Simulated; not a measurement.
# Tl: trial inputs

Aim: change settings of a sound input for Tl at random, sound and unsound, see how each run ends, and step back from each failure until it runs.

This is Tl in the bcc structure; at room conditions it is hcp.

Method: DFT PBE, scalar-relativistic, plane waves, PAW for the reference; the trials change it, as their inputs show.

19 further runs of the same task are left out: 8 that didn't finish, 11 set aside as unsound or not needed.

**1. The starting structure**

It takes space group Im-3m (No. 229, cubic). Conventional cell: a = 3.882 Å, b = 3.882 Å, c = 3.882 Å, α = 90.00°, β = 90.00°, γ = 90.00°. Tl (site symmetry m-3m) has 8 Tl at 3.36 Å as nearest neighbours.

Coordinates:

```
Tl
1.0
    -1.94100    1.94100    1.94100
     1.94100   -1.94100    1.94100
     1.94100    1.94100   -1.94100
Tl
1
Direct
  0.00000 0.00000 0.00000
```

The structure comes from the Crystallography Open Database; it is used as listed.

**2. The reference input**

File input.yaml:

```yaml
crystal:
  lattice:
    - [-1.941, 1.941, 1.941]
    - [1.941, -1.941, 1.941]
    - [1.941, 1.941, -1.941]
  atoms:
    - { symbol: Tl, position: [0.0, 0.0, 0.0] }
basis:
  ecutwfc: 420
kpoints:
  mp_grid: { grid: [6, 6, 6] }
hamiltonian:
  xc: pbe
scf:
  occupations: { method: gaussian, width: 0.1 }
output:
  forces: true
  stress: true
  eigenvalues: true
```

It was run beforehand and gave: -11444.1206 eV/atom at zero smearing, pressure 2.37 GPa, largest force 0.000 eV/Å, no gap on the mesh, in 6 SCF cycles and 3.8 s.

The inputs are trials, many of them unsound on purpose. Their numbers show the effect of the settings and aren't properties of the material. Energies are extrapolated to zero smearing. Many trials also carry a cap on SCF cycles, which stays when other changes are undone.

**3. Trial 1**

File input.yaml:

```yaml
crystal:
  lattice:
    - [-1.941, 1.941, 1.941]
    - [1.941, -1.941, 1.941]
    - [1.941, 1.941, -1.941]
  atoms:
    - { symbol: Tl, position: [0.0, 0.0, 0.0] }
basis:
  ecutwfc: 420
kpoints:
  mp_grid: { grid: [2, 2, 2] }
hamiltonian:
  xc: pbe
scf:
  occupations: { method: cold }
  n_extra_bands: 5
  mixing: { algorithm: msr1, beta: 0.18 }
  initial_density: { chi_scale: 0, normalization: atom }
  max_iter: 85
output:
  forces: true
  stress: true
  eigenvalues: true
magnetization:
  spin_polarized: true
  initial_magnetization: 6.0
  spin_locking: { lock_magnetization: hard }
```

The run is started by

```bash
$ dft run input.yaml --threads 1 --pin off --max-ram 1331MiB --backend cpu --events-out ev --progress --plain --runs-dir out
```

Output:

```text
Warning: output.stress: scf.convergence.dr2_threshold = 1e-7 eV (the SCF's general default) is looser than the 1e-10 eV advised for a printed stress (1e-10 eV for each atom of the cell: 1). What an SCF threshold leaves in a stress goes as its square root, and in the free energy as the threshold itself, and one threshold admits the most on a small cell: of the crystals measured, under no hybrid functional and no lock of the moments, on runs that ended without the residual-converged pass, on stresses that held no estimate of that error, the worst erred by over 100 MPa in a component at 1e-7 eV an atom and by under 5 at 1e-10. Set scf.convergence.dr2_threshold to 1e-10 eV or tighter. The threshold is an SCF's pass mark: one that does not reach it within its budget of iterations ends unconverged, or closes short of it on a stop that the run arms, and scf.convergence.dr2_threshold's page says what that costs each kind of run
Warning: RAYON_NUM_THREADS=1 ignored (pool sized by the plan → 1); use --threads N
scf.n_extra_bands = 5 over 10 filled bands (N_el = 13.0): the run solves 15 bands
Engine: dft, x86_64-unknown-linux-gnu
Pseudopotentials: kind: paw
Pseudopotential: Tl, paw, valence charge 13, recommended cutoff 420 eV (normal), Tl.paw
Functional definition: PBE
  parameter kappa = 0.804
  parameter beta = 0.06672455060314922
  exchange = pbe_x(kappa = kappa, mu = beta*pi^2/3)
  correlation = pbe_c(beta = beta)
Crystal: 1 atoms, lattice volume = 29.251 Å³
Basis set: ecut = 420 eV, 603 PW (Γ), exchange–correlation on 48×48×48 points (8 copies of the dense FFT grid, shifted against one another)
Bands: 15, of which v1, the nominal top of the filled ones, is band 7 counted from 1 (6 counted from 0)
Symmetry: 48 space group operations
Space group: Im-3m (ITA 229), of the structure as read, at distance tolerance 3.1e-5 Å
Magnetic group: BNS 229.140 (UNI 1642), of the structure as read, at distance tolerance 3.1e-5 Å
k-points: 3 of 8
Non-local potential: Tl, projectors of the file, l = 0: 2, l = 1: 2, l = 2: 2, l = 3: 1
PAW form: soft (Blöchl's): semilocal exchange-correlation on the pseudo side does not see the compensation charge
PAW one-centre angular grid: Tl, 590 points (default); XC on 64 Gauss nodes
Initial density: superposition of atomic densities (neutral atoms: chi_scale 0, normalization atom)
Starting moments: Σ|m| = 6 μB on 1 of 1 site
Initial wavefunctions: pseudopotential atomic-orbital guess
Functional: x = pbe(κ = 0.804, μ = 0.2195149727645171), c = pbe(β = 0.06672455060314922)
SCF iter   1: F=—  HF=-11407.006426 eV  |F-HF|=—  |Δ(HF+E_count)|=         —  Δρ=2.04e-1 (↑2.04e-1 ↓6.63e-2)  dr2=9.10e0  dr2_m=4.71e0  M=6.000 μB ∫|m|=6.000 μB  β_m=0.18  ethr=3.10e-3  ⟨swp⟩=6.5  Hψ=498  notcnv=0
preconditioner: auto → none  [insulator: Δε(μ)=0.219 eV  Ē_g=18.574 eV  σ=0.100 eV  W_gap=0.67  n_scr=12 (ndim 8)  ℏωp=24.8 eV  f_vac=0.000  D(μ)=16.24/eV (n_scr^D=530)  ε∞_Penn≈2.8]
SCF iter   2: F=—  HF=-11405.509404 eV  |F-HF|=—  |Δ(HF+E_count)|=    1.50e0  S|Δr|=    0.00e0  Δρ=1.56e-1 (↑1.56e-1 ↓6.80e-2)  dr2=4.18e0  dr2_m=3.22e0  M=6.000 μB ∫|m|=6.000 μB  β_m=0.44  ethr=3.10e-3  ⟨swp⟩=2.3  Hψ=218  notcnv=0  defer=15
SCF iter   3: F=—  HF=-11404.772622 eV  |F-HF|=—  |Δ(HF+E_count)|=   7.37e-1  S|Δr|=    0.00e0  Δρ=2.58e-2 (↑2.48e-2 ↓2.58e-2)  dr2=3.84e-2  dr2_m=1.51e-1  M=6.000 μB ∫|m|=6.000 μB  β_m=0.54  ethr=3.10e-3  ⟨swp⟩=3.3  Hψ=195  notcnv=0  defer=14
SCF iter   4: F=—  HF=-11404.858771 eV  |F-HF|=—  |Δ(HF+E_count)|=   8.61e-2  S|Δr|=    0.00e0  Δρ=7.12e-3 (↑7.12e-3 ↓6.91e-3)  dr2=2.44e-3  dr2_m=1.14e-2  M=6.000 μB ∫|m|=6.000 μB  β_m=0.62  ethr=2.95e-4  ⟨swp⟩=2.8  Hψ=172  notcnv=0  defer=14
SCF iter   5: F=—  HF=-11404.866511 eV  |F-HF|=—  |Δ(HF+E_count)|=   7.74e-3  S|Δr|=    0.00e0  Δρ=1.87e-3 (↑6.12e-4 ↓1.87e-3)  dr2=2.21e-4  dr2_m=2.90e-4  M=6.000 μB ∫|m|=6.000 μB  β_m=0.81  ethr=1.88e-5  ⟨swp⟩=2.5  Hψ=154  notcnv=0  defer=14
SCF iter   6: F=—  HF=-11404.866893 eV  |F-HF|=—  |Δ(HF+E_count)|=   3.82e-4  S|Δr|=    0.00e0  Δρ=8.23e-4 (↑1.64e-4 ↓8.23e-4)  dr2=3.82e-5  dr2_m=5.05e-5  M=6.000 μB ∫|m|=6.000 μB  β_m=0.91  ethr=1.70e-6  ⟨swp⟩=2.5  Hψ=145  notcnv=0  defer=14
SCF iter   7: F=—  HF=-11404.866959 eV  |F-HF|=—  |Δ(HF+E_count)|=   6.62e-5  S|Δr|=    0.00e0  Δρ=2.65e-4 (↑2.65e-4 ↓1.22e-4)  dr2=1.62e-5  dr2_m=6.26e-6  M=6.000 μB ∫|m|=6.000 μB  β_m=0.95  ethr=2.94e-7  ⟨swp⟩=2.0  Hψ=125  notcnv=0  defer=14
SCF iter   8: F=—  HF=-11404.866972 eV  |F-HF|=—  |Δ(HF+E_count)|=   1.29e-5  S|Δr|=    0.00e0  Δρ=7.29e-5 (↑7.29e-5 ↓1.94e-5)  dr2=1.17e-6  dr2_m=4.25e-7  M=6.000 μB ∫|m|=6.000 μB  β_m=0.98  ethr=1.24e-7  ⟨swp⟩=2.0  Hψ=103  notcnv=0  defer=14
SCF iter   9: F=-11404.866973 eV  HF=-11404.866973 eV  |F-HF|=5.26e-10  |Δ(HF+E_count)|=   8.08e-7  S|Δr|=    0.00e0  Δρ=2.46e-6 (↑2.46e-6 ↓8.14e-7)  dr2=8.18e-10  dr2_m=5.48e-10  M=6.000 μB ∫|m|=6.000 μB  ethr=7.69e-10  ⟨swp⟩=7.7  Hψ=522  notcnv=0
SCF 1 converged in 9 iterations: F = -11404.866973 eV  dr2 = 8.18e-10
Initial density: read from a saved state, or passed on in memory by an earlier SCF of this step, an earlier step, the calling program or the single point that the run made first
Starting moments: Σ|m| = 6 μB on 1 of 1 site; this step starts from the density that it was given
Initial wavefunctions: those read from a saved state, or passed on in memory by an earlier step or the calling program
iter 1 solved again at ethr=1.68e-7 eV; its pass at ethr=3.10e-3 eV (dr2=2.18e-5 eV) is discarded
[... 1 line left out ...]
preconditioner: auto → none  [insulator: Δε(μ)=0.198 eV  Ē_g=n/a eV  σ=0.075 eV  W_gap=0.64  n_scr=12 (ndim 8)  ℏωp=13.1 eV  f_vac=0.000  D(μ)=13.85/eV (n_scr^D=380)]
[... 3 lines left out ...]
SCF 2 converged in 3 iterations: F = -11404.883474 eV  dr2 = 4.04e-6
Symmetry: 16 space group operations
k-points: 4 of 8
[... 2 lines left out ...]
preconditioner: auto → none  [insulator: Δε(μ)=0.196 eV  Ē_g=n/a eV  σ=0.075 eV  W_gap=0.64  n_scr=12 (ndim 8)  ℏωp=13.1 eV  f_vac=0.000  D(μ)=13.95/eV (n_scr^D=380)]
[... 1 line left out ...]
preconditioner: auto → Kerker (q_TF=auto, 2.383 Å⁻¹)  [metal: Δε(μ)=0.047 eV  Ē_g=n/a eV  σ=0.075 eV  W_gap=0.34  n_scr=12 (ndim 8)  ℏωp=12.8 eV  f_vac=0.000  D(μ)=10.89/eV (n_scr^D=248)]
spin=Collinear: Kerker preconditioning applied to the charge; magnetization (m = ρ↑ − ρ↓) channel mixes plain (no charge-response kernel on spin).
[... 3 lines left out ...]
SCF iter   6: F=-11404.931988 eV  HF=-11404.931988 eV  |F-HF|=7.81e-9  |Δ(HF+E_count)|=  7.82e-11  Δρ=5.29e-6 (↑5.29e-6 ↓4.37e-6)  dr2=1.09e-8  dr2_m=2.13e-9  M=6.000 μB ∫|m|=6.000 μB  ethr=8.48e-11  ⟨swp⟩=1.0  Hψ=383  notcnv=0
SCF 3 converged in 6 iterations: F = -11404.931988 eV  dr2 = 1.09e-8
iter 1 solved again at ethr=2.15e-5 eV; its pass at ethr=3.10e-3 eV (dr2=2.79e-3 eV) is discarded
SCF iter   1: F=—  HF=-11404.922725 eV  |F-HF|=—  |Δ(HF+E_count)|=         —  Δρ=7.44e-3 (↑8.69e-5 ↓7.44e-3)  dr2=2.79e-3  dr2_m=3.73e-3  M=6.000 μB ∫|m|=6.000 μB  β_m=0.18  ethr=2.15e-5  ⟨swp⟩=1.0  Hψ=722  notcnv=0
preconditioner: auto → none  [insulator: Δε(μ)=0.248 eV  Ē_g=n/a eV  σ=0.100 eV  W_gap=0.73  n_scr=12 (ndim 8)  ℏωp=12.8 eV  f_vac=0.000  D(μ)=3.77/eV (n_scr^D=54)]
SCF iter   2: F=—  HF=-11404.923486 eV  |F-HF|=—  |Δ(HF+E_count)|=   7.62e-4  S|Δr|=    0.00e0  Δρ=5.20e-3 (↑1.33e-4 ↓5.20e-3)  dr2=1.35e-3  dr2_m=1.85e-3  M=6.000 μB ∫|m|=6.000 μB  β_m=0.38  ethr=2.15e-5  ⟨swp⟩=1.0  Hψ=120  notcnv=0
SCF iter   3: F=—  HF=-11404.924078 eV  |F-HF|=—  |Δ(HF+E_count)|=   5.92e-4  S|Δr|=    0.00e0  Δρ=9.09e-4 (↑1.48e-4 ↓9.09e-4)  dr2=7.01e-5  dr2_m=5.19e-5  M=6.000 μB ∫|m|=6.000 μB  β_m=0.45  ethr=1.04e-5  ⟨swp⟩=1.0  Hψ=120  notcnv=0
SCF iter   4: F=—  HF=-11404.924090 eV  |F-HF|=—  |Δ(HF+E_count)|=   1.23e-5  S|Δr|=    0.00e0  Δρ=2.33e-4 (↑9.06e-5 ↓2.33e-4)  dr2=4.06e-6  dr2_m=4.61e-6  M=6.000 μB ∫|m|=6.000 μB  β_m=0.72  ethr=5.39e-7  ⟨swp⟩=1.0  Hψ=120  notcnv=0
SCF iter   5: F=—  HF=-11404.924093 eV  |F-HF|=—  |Δ(HF+E_count)|=   2.67e-6  S|Δr|=    0.00e0  Δρ=6.46e-5 (↑1.44e-5 ↓6.46e-5)  dr2=4.49e-7  dr2_m=2.78e-7  M=6.000 μB ∫|m|=6.000 μB  β_m=0.75  ethr=3.12e-8  ⟨swp⟩=2.0  Hψ=149  notcnv=0
iter 6 did not close the SCF: its close was put off for a magnetic moment that had not settled (scf_convergence_deferred on its scf_iter line)
SCF iter   6: F=-11404.924093 eV  HF=-11404.924093 eV  |F-HF|=8.17e-9  |Δ(HF+E_count)|=   5.71e-8  S|Δr|=    0.00e0  Δρ=1.85e-5 (↑6.70e-6 ↓1.85e-5)  dr2=3.75e-8  dr2_m=2.17e-8  M=6.000 μB ∫|m|=6.000 μB  β_m=0.78  ethr=7.69e-10  ⟨swp⟩=4.6  Hψ=484  notcnv=0
SCF iter   7: F=-11404.924093 eV  HF=-11404.924093 eV  |F-HF|=1.07e-9  |Δ(HF+E_count)|=   8.03e-9  S|Δr|=    0.00e0  Δρ=5.51e-6 (↑2.19e-6 ↓5.51e-6)  dr2=4.78e-9  dr2_m=2.03e-9  M=6.000 μB ∫|m|=6.000 μB  ethr=2.88e-10  ⟨swp⟩=1.5  Hψ=336  notcnv=0
SCF 4 converged in 7 iterations: F = -11404.924093 eV  dr2 = 4.78e-9
this state was not tested for a lower state beside it, because cold or Methfessel-Paxton smearing, or corrected tetrahedra, fill the levels in a way that the test cannot read (fill_not_monotonic; see scf.lower_state_search)
SCF converged after 7 iterations
Magnetization: 6.0000 μB (9.5000 up, 3.5000 down)
Absolute magnetization: 6.0000 μB (∫|ρ↑−ρ↓|, with the PAW one-centre terms)
Spin contamination: 0.0012 ħ² per cell (⟨S²⟩ above its minimum at these occupations)
Per-site moments (μB) at R_I (Å): [(4.414438555993352, 1.3867881297151163)]
Free energy (F): -11404.924093 eV
Harris-Foulkes:  -11404.924093 eV  (|F-HF|=1.07e-9)
Internal energy: -11404.935343 eV  (E = F + TS)
E sigma→0 (E₀):  -11404.927843 eV
Entropy (-TS):   0.011250 eV (11.250 meV/atom)
Fermi energy:    6.733237 (↑ 18.184095, ↓ -4.717621) eV
Step filling:    the computed levels leave a gap of 0.2040 eV = 2.0 smearing widths at the electron count (spin ↑); against every level under it full and every level over it empty, smearing changes F+E_penalty+E_count by +1.849 meV and its σ→0 estimate by +1.710 meV through this channel's levels
Step filling:    the computed levels leave a gap of 0.2480 eV = 2.5 smearing widths at the electron count (spin ↓); against every level under it full and every level over it empty, smearing changes F+E_penalty+E_count by +4.881 meV and its σ→0 estimate by +1.269 meV through this channel's levels
--- Per-component energies (eV) ---
  E_band       = -5.697384
  E_kinetic    = 348.147201
  E_local      = -805.156346  (includes V_loc(G=0)·N_el)
  E_nonlocal   = 299.366285
  E_hartree    = 275.667867
  E_xc         = -230.762464
  E_vxc        = -144.424773  (∫ρ·V_xc dr)
  E_paw        = -10151.520370  (= ΣΔE_a)
  E_vpaw       = -254.966729  (= ΣTr[D̂ρ^β])
  E_aug_tail   = 0.000032  (compensation charges beyond the density's cutoff)
  E_ewald      = -1140.677548
  E_smearing   = 0.011250  (= −TS)
  E_closure    = -0.000000  (closes the sum)
  Σ components = -11404.924093   (vs F -11404.924093, Δ=0.00e0)
--- Forces (eV/Å), atoms counted from 1 ---
  atom   1  Tl     0.00000000     0.00000000     0.00000000
  max |Σ_I F_I| component: 9.86e-31 eV/Å
--- Stress (GPa, compression-positive) ---
       63.124142      -0.000000      -0.000000
       -0.000000      63.124142       0.000000
        0.000000       0.000000      82.226172
  P = ⅓ Tr σ = 69.4915 GPa (694.915 kbar)
--- Band table (eV; the first three rows and the last of 8) ---
  k-point 0 ↑: bands = ["-7.3790", "-7.3040", "-6.8202", "-6.8202", "-6.3755", "-2.0297", "17.8446", "17.8650", "17.8650", "21.1487", "21.1487", "21.3646", "23.1584", "23.9588", "24.1378"]
  k-point 1 ↑: bands = ["-7.5005", "-7.2032", "-6.9252", "-6.3820", "-6.3376", "2.0740", "5.8743", "13.5118", "15.2244", "18.0992", "19.6199", "24.3008", "24.6975", "28.9821", "29.2562"]
  k-point 2 ↑: bands = ["-7.3498", "-7.3191", "-6.7622", "-6.5110", "-6.4232", "2.0970", "5.8392", "13.4887", "15.2651", "18.3033", "19.4723", "24.2584", "24.6977", "28.8640", "29.3998"]
  k-point 3 ↓: bands = ["-5.2347", "-4.9374", "-4.9374", "-4.8243", "-4.3972", "7.9596", "12.3893", "12.5101", "12.5101", "17.6412", "18.0199", "28.9200", "32.5021", "32.5021", "32.5398"]
```

It took 15 s on 1 thread of an x86-64 CPU, shared host; peak memory 0.29 GiB.

The run converges in 25 SCF iterations on 4 irreducible k-points: energy 39.19 eV per atom above the reference, pressure 69.49 GPa, no gap on the mesh, cell moment 6.00 μB. It warns that the state wasn't tested for a lower one.

(Continued in part 2 of 3.)
